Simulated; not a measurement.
**Cl₂H₃OScSi: single points with varied inputs**

How do the results and run time of Cl₂H₃OScSi respond when the settings are drawn wide?

Program: an electronic-structure code, Gaussian basis. Level of theory: the settings change from run to run. These are calculated values, not measurements.

### Step 1. The relaxed structure

The geometry comes from an earlier relaxation with PBE0-D4 in a triple-zeta def2 set; it is a stationary point, not always the lowest conformer.

8 atoms, charge 0, spin multiplicity 1.

Atoms are counted from 1 here; the program's logs count them from 0.

Bond lengths: Si1–O2 1.643 Å, Si1–H6 1.486 Å, Si1–H7 1.486 Å, Si1–H8 1.485 Å, O2–Sc3 1.848 Å, Sc3–Cl4 2.292 Å, Sc3–Cl5 2.292 Å. Angles: O2–Si1–H6 109.4°, O2–Si1–H7 109.5°, O2–Si1–H8 109.8°, H6–Si1–H7 109.4°, H6–Si1–H8 109.4°, H7–Si1–H8 109.3°, Si1–O2–Sc3 179.5°, O2–Sc3–Cl4 118.5°, O2–Sc3–Cl5 118.5°, Cl4–Sc3–Cl5 122.9°.

### Step 2. B97M-V/def2-TZVPP

Set apart from the defaults: density fitting with def2-universal-jkfit, finite nuclei.

The input, in.yaml:

```yaml
crystal:
  periodic: [false, false, false]
  atoms:
    - {symbol: Si, position_ang: [0.432547, -0.733831, 1.356338]}
    - {symbol: O, position_ang: [-0.002238, 0.022221, -0.036103]}
    - {symbol: Sc, position_ang: [-0.506222, 0.866281, -1.600988]}
    - {symbol: Cl, position_ang: [-2.134712, -0.100683, -2.891256]}
    - {symbol: Cl, position_ang: [0.522222, 2.835939, -2.161406]}
    - {symbol: H, position_ang: [-0.703088, -0.696146, 2.313544]}
    - {symbol: H, position_ang: [0.786271, -2.146787, 1.063880]}
    - {symbol: H, position_ang: [1.605219, -0.046992, 1.955992]}
basis:
  gaussian: {orbitals: def2-TZVPP, fitting: {mean_field: def2-universal-jkfit}, nuclear_model: gaussian}
hamiltonian: {xc: {name: B97M-V}}
output: {forces: true}
```

Run with:

```sh
dft run in.yaml --threads 4 --pin off --events-out ev --progress --plain --max-ram 10444MiB
```

Output:

```text
Functional definition: B97M-V
  name "B97M-V"
  cite "Mardirossian & Head-Gordon, J. Chem. Phys. 142, 074111 (2015) doi:10.1063/1.4907719"
  cite "Becke, J. Chem. Phys. 107, 8554 (1997) doi:10.1063/1.475007"
  cite "Vydrov & Van Voorhis, J. Chem. Phys. 133, 244103 (2010) doi:10.1063/1.3521275"
  # Of w^i u^j: cxij and so on, Table III.
  parameter cx00 = 1.000
  parameter cx01 = 1.308
  parameter cx02 = 1.901
  parameter cx10 = 0.416
  parameter cx11 = 3.070
  parameter css00 = 1.000
  parameter css02 = -1.855
  parameter css10 = -5.668
  parameter css32 = -20.497
  parameter css42 = -20.364
  parameter cos00 = 1.000
  parameter cos01 = 1.573
  parameter cos03 = -6.298
  parameter cos10 = 2.535
  parameter cos32 = -6.427
  parameter b = 6.0
  parameter c = 0.01
  gx(w, u) = cx00 + cx01*u + cx02*u^2 + (cx10 + cx11*u)*w
  gss(w, u) = css00 + css02*u^2 + css10*w + (css32*w^3 + css42*w^4)*u^2
  gos(w, u) = cos00 + cos01*u + cos03*u^3 + cos10*w + cos32*w^3*u^2
  exchange = spin_sum(e_x_unif_s*gx(b97_w, b97_u_x))
  correlation = spin_sum(e_c_pw_mod_same_spin*gss(b97_w, b97_u_same))
      + integral(e_c_pw_mod_opposite_spin*gos(b97_w_opposite, b97_u_opposite)) + vv10(b, c)
779 factors; integrals over basis functions are off by at most 1.4e0 eV
mean field evaluation 1: about -55705.5656 eV, gradient 6.8e1 eV
mean field evaluation 2: about -55552.5225 eV, gradient 2.5e2 eV
mean field evaluation 4: about -55712.0133 eV, gradient 2.8e1 eV
mean field evaluation 8: about -55713.9844 eV, gradient 8.5e-2 eV
mean field evaluation 16: about -55713.9958 eV, gradient 7.5e-5 eV
mean field -55713.99577002 eV, -2047.4515802454 hartree, gradient 7.5e-5 eV, S^2 0.000000; 0 other end points of the search recorded, 0 dependent functions left out
the calculation of the forces begins
reference -55713.99585633 eV, -2047.4515834172 hartree; 40, 40 occupied and 223, 223 virtual orbitals, 779 factors
Total energy: -55713.99585633 eV, -2047.4515834172 hartree
Atom 0 at     0.432547    -0.733831     1.356338 Å, force    -0.055010     0.105580    -0.190405 eV/Å
Atom 1 at    -0.002238     0.022221    -0.036103 Å, force     0.138480    -0.241650     0.445077 eV/Å
Atom 2 at    -0.506222     0.866281    -1.600988 Å, force    -0.038092     0.063765    -0.119225 eV/Å
Atom 3 at    -2.134712    -0.100683    -2.891256 Å, force    -0.092675    -0.056637    -0.071768 eV/Å
Atom 4 at     0.522222     2.835939    -2.161406 Å, force     0.059575     0.111559    -0.029882 eV/Å
Atom 5 at    -0.703088    -0.696146     2.313544 Å, force     0.073245    -0.009281    -0.044950 eV/Å
Atom 6 at     0.786271    -2.146787     1.063880 Å, force    -0.017021     0.079270     0.031980 eV/Å
Atom 7 at     1.605219    -0.046992     1.955992 Å, force    -0.068502    -0.052607    -0.020828 eV/Å
Dipole moment:     0.093414    -0.155295     0.284211 e Å
```

Run time: 13 s. Hardware: 4 threads of Arm Neoverse V1, shared host.

Largest force 0.525 eV/Å, dipole 1.62 D.

### Step 3. CAM-B3LYP/x2c-TZVPPall

Set apart from the defaults: atoms shaken by 0.15 Å, density fitting with def2-universal-jkfit.

The input, in.yaml:

```yaml
crystal:
  periodic: [false, false, false]
  atoms:
    - {symbol: Si, position_ang: [0.535997, -0.637293, 1.432317]}
    - {symbol: O, position_ang: [-0.010428, -0.012450, 0.018501]}
    - {symbol: Sc, position_ang: [-0.625677, 0.840566, -1.801947]}
    - {symbol: Cl, position_ang: [-2.163865, -0.340911, -2.962057]}
    - {symbol: Cl, position_ang: [0.578374, 2.950465, -2.217830]}
    - {symbol: H, position_ang: [-0.761762, -0.779768, 2.290923]}
    - {symbol: H, position_ang: [0.654152, -2.158791, 1.080747]}
    - {symbol: H, position_ang: [1.613235, -0.085936, 1.972492]}
basis:
  gaussian: {orbitals: x2c-TZVPPall, fitting: {mean_field: def2-universal-jkfit}}
hamiltonian: {xc: {name: CAM-B3LYP}}
```

Same command.

Output:

```text
Functional definition: CAM-B3LYP
  name "CAM-B3LYP"
  cite "Yanai, Tew & Handy, Chem. Phys. Lett. 393, 51 (2004) doi:10.1016/j.cplett.2004.06.011"
  cite "Iikura, Tsuneda, Yanai & Hirao, J. Chem. Phys. 115, 3540 (2001) doi:10.1063/1.1383587"
  cite "Becke, Phys. Rev. A 38, 3098 (1988) doi:10.1103/PhysRevA.38.3098"
  cite "Lee, Yang & Parr, Phys. Rev. B 37, 785 (1988) doi:10.1103/PhysRevB.37.785"
  cite "Vosko, Wilk & Nusair, Can. J. Phys. 58, 1200 (1980) doi:10.1139/p80-159"
  parameter alpha = 0.19
  parameter beta = 0.46
  parameter omega = 0.33/bohr
  parameter ac = 0.81
  # Exact exchange under (alpha + beta erf(omega r))/r, Becke's under what is left of 1/r.
  exchange = (1 - alpha - beta)*b88_x + beta*b88_x_sr(omega) + alpha*exact_x + beta*exact_x_lr(omega)
  correlation = (1 - ac)*vwn5_c + ac*lyp_c
779 factors; integrals over basis functions are off by at most 1.4e0 eV
779 factors; integrals over basis functions are off by at most 2.5e-5 eV
mean field evaluation 1: about -55912.6303 eV, gradient 6.6e1 eV
mean field evaluation 2: about -55735.4698 eV, gradient 2.8e2 eV
mean field evaluation 4: about -55920.7229 eV, gradient 8.7e0 eV
mean field evaluation 8: about -55920.8920 eV, gradient 6.2e-2 eV
mean field evaluation 16: about -55920.8928 eV, gradient 3.6e-5 eV
mean field -55920.89282626 eV, -2055.0549068224 hartree, gradient 3.6e-5 eV, S^2 0.000000; 0 other end points of the search recorded, 0 dependent functions left out
reference -55920.89298708 eV, -2055.0549127325 hartree; 40, 40 occupied and 223, 223 virtual orbitals, 779 factors
Total energy: -55920.89298708 eV, -2055.0549127325 hartree
Relativity: scalar
```

Run time: 5.5 s. Hardware: 4 threads of Arm Neoverse V1, shared host; peak memory 0.88 GiB.

### Step 4. B2PLYP/aug-pcseg-2

Options: multiplicity 3.

The input, in.yaml:

```yaml
crystal:
  periodic: [false, false, false]
  atoms:
    - {symbol: Si, position_ang: [0.432547, -0.733831, 1.356338]}
    - {symbol: O, position_ang: [-0.002238, 0.022221, -0.036103]}
    - {symbol: Sc, position_ang: [-0.506222, 0.866281, -1.600988]}
    - {symbol: Cl, position_ang: [-2.134712, -0.100683, -2.891256]}
    - {symbol: Cl, position_ang: [0.522222, 2.835939, -2.161406]}
    - {symbol: H, position_ang: [-0.703088, -0.696146, 2.313544]}
    - {symbol: H, position_ang: [0.786271, -2.146787, 1.063880]}
    - {symbol: H, position_ang: [1.605219, -0.046992, 1.955992]}
basis:
  gaussian: {orbitals: aug-pcseg-2}
magnetization: {spin_polarized: true, initial_magnetization: 2}
hamiltonian: {xc: {name: B2PLYP}}
output: {forces: true}
```

Same command.

Output:

```text
Functional definition: B2PLYP
  name "B2PLYP"
  cite "Grimme, J. Chem. Phys. 124, 034108 (2006) doi:10.1063/1.2148954"
  cite "Becke, Phys. Rev. A 38, 3098 (1988) doi:10.1103/PhysRevA.38.3098"
  cite "Lee, Yang & Parr, Phys. Rev. B 37, 785 (1988) doi:10.1103/PhysRevB.37.785"
  parameter a = 0.53
  parameter c = 0.27
  exchange = (1 - a)*b88_x + a*exact_x
  correlation = (1 - c)*lyp_c + c*(mp2_os + mp2_ss)
2296 factors; integrals over basis functions are off by at most 6.2e-4 eV
mean field evaluation 1: about -55691.9595 eV, gradient 4.2e1 eV
mean field evaluation 2: about -55692.0357 eV, gradient 4.2e1 eV
mean field evaluation 4: about -55698.1173 eV, gradient 1.0e1 eV
mean field evaluation 8: about -55698.8147 eV, gradient 8.8e-1 eV
mean field evaluation 16: about -55698.8383 eV, gradient 9.8e-2 eV
mean field evaluation 32: about -55698.8392 eV, gradient 2.4e-3 eV
mean field evaluation 64: about -55698.7874 eV, gradient 7.4e-1 eV
mean field evaluation 96: about -55698.8316 eV, gradient 1.6e-1 eV
mean field -55698.83920958 eV, -2046.8945869230 hartree, gradient 9.7e-6 eV, S^2 2.018785; 6 other end points of the search recorded, 0 dependent functions left out
21 core orbitals not correlated: weight in the atoms' cores, before any rotation towards them, 1.000 or more for the frozen orbitals, at most 0.000 for the correlated occupied ones
reference -55698.83943960 eV, -2046.8945953758 hartree; 20, 18 occupied and 305, 307 virtual orbitals, 2296 factors
second order -35.52526459 eV of doubles, -0.00000000 eV of singles
the calculation of the forces begins
Total energy: -55708.43126104 eV, -2047.2470883121 hartree
Atom 0 at     0.432547    -0.733831     1.356338 Å, force    -0.281300    -0.861816     0.990230 eV/Å
Atom 1 at    -0.002238     0.022221    -0.036103 Å, force     1.046246    -1.305967     2.622949 eV/Å
Atom 2 at    -0.506222     0.866281    -1.600988 Å, force    -0.840661     1.452436    -2.668263 eV/Å
Atom 3 at    -2.134712    -0.100683    -2.891256 Å, force    -0.715835    -0.577195    -0.411731 eV/Å
Atom 4 at     0.522222     2.835939    -2.161406 Å, force     0.553267     0.825733    -0.062817 eV/Å
Atom 5 at    -0.703088    -0.696146     2.313544 Å, force     0.193222     0.089530    -0.158548 eV/Å
Atom 6 at     0.786271    -2.146787     1.063880 Å, force     0.043108     0.226552    -0.081657 eV/Å
Atom 7 at     1.605219    -0.046992     1.955992 Å, force     0.001952     0.150726    -0.230164 eV/Å
Dipole moment:     0.357503    -0.528825     1.008909 e Å
```

Run time: 4 min. Hardware: 4 threads of Arm Neoverse V1, shared host; peak memory 2.4 GiB.

Largest force 3.152 eV/Å, dipole 5.73 D, ⟨S²⟩ 2.019.

(Continued in part 2 of 2.)
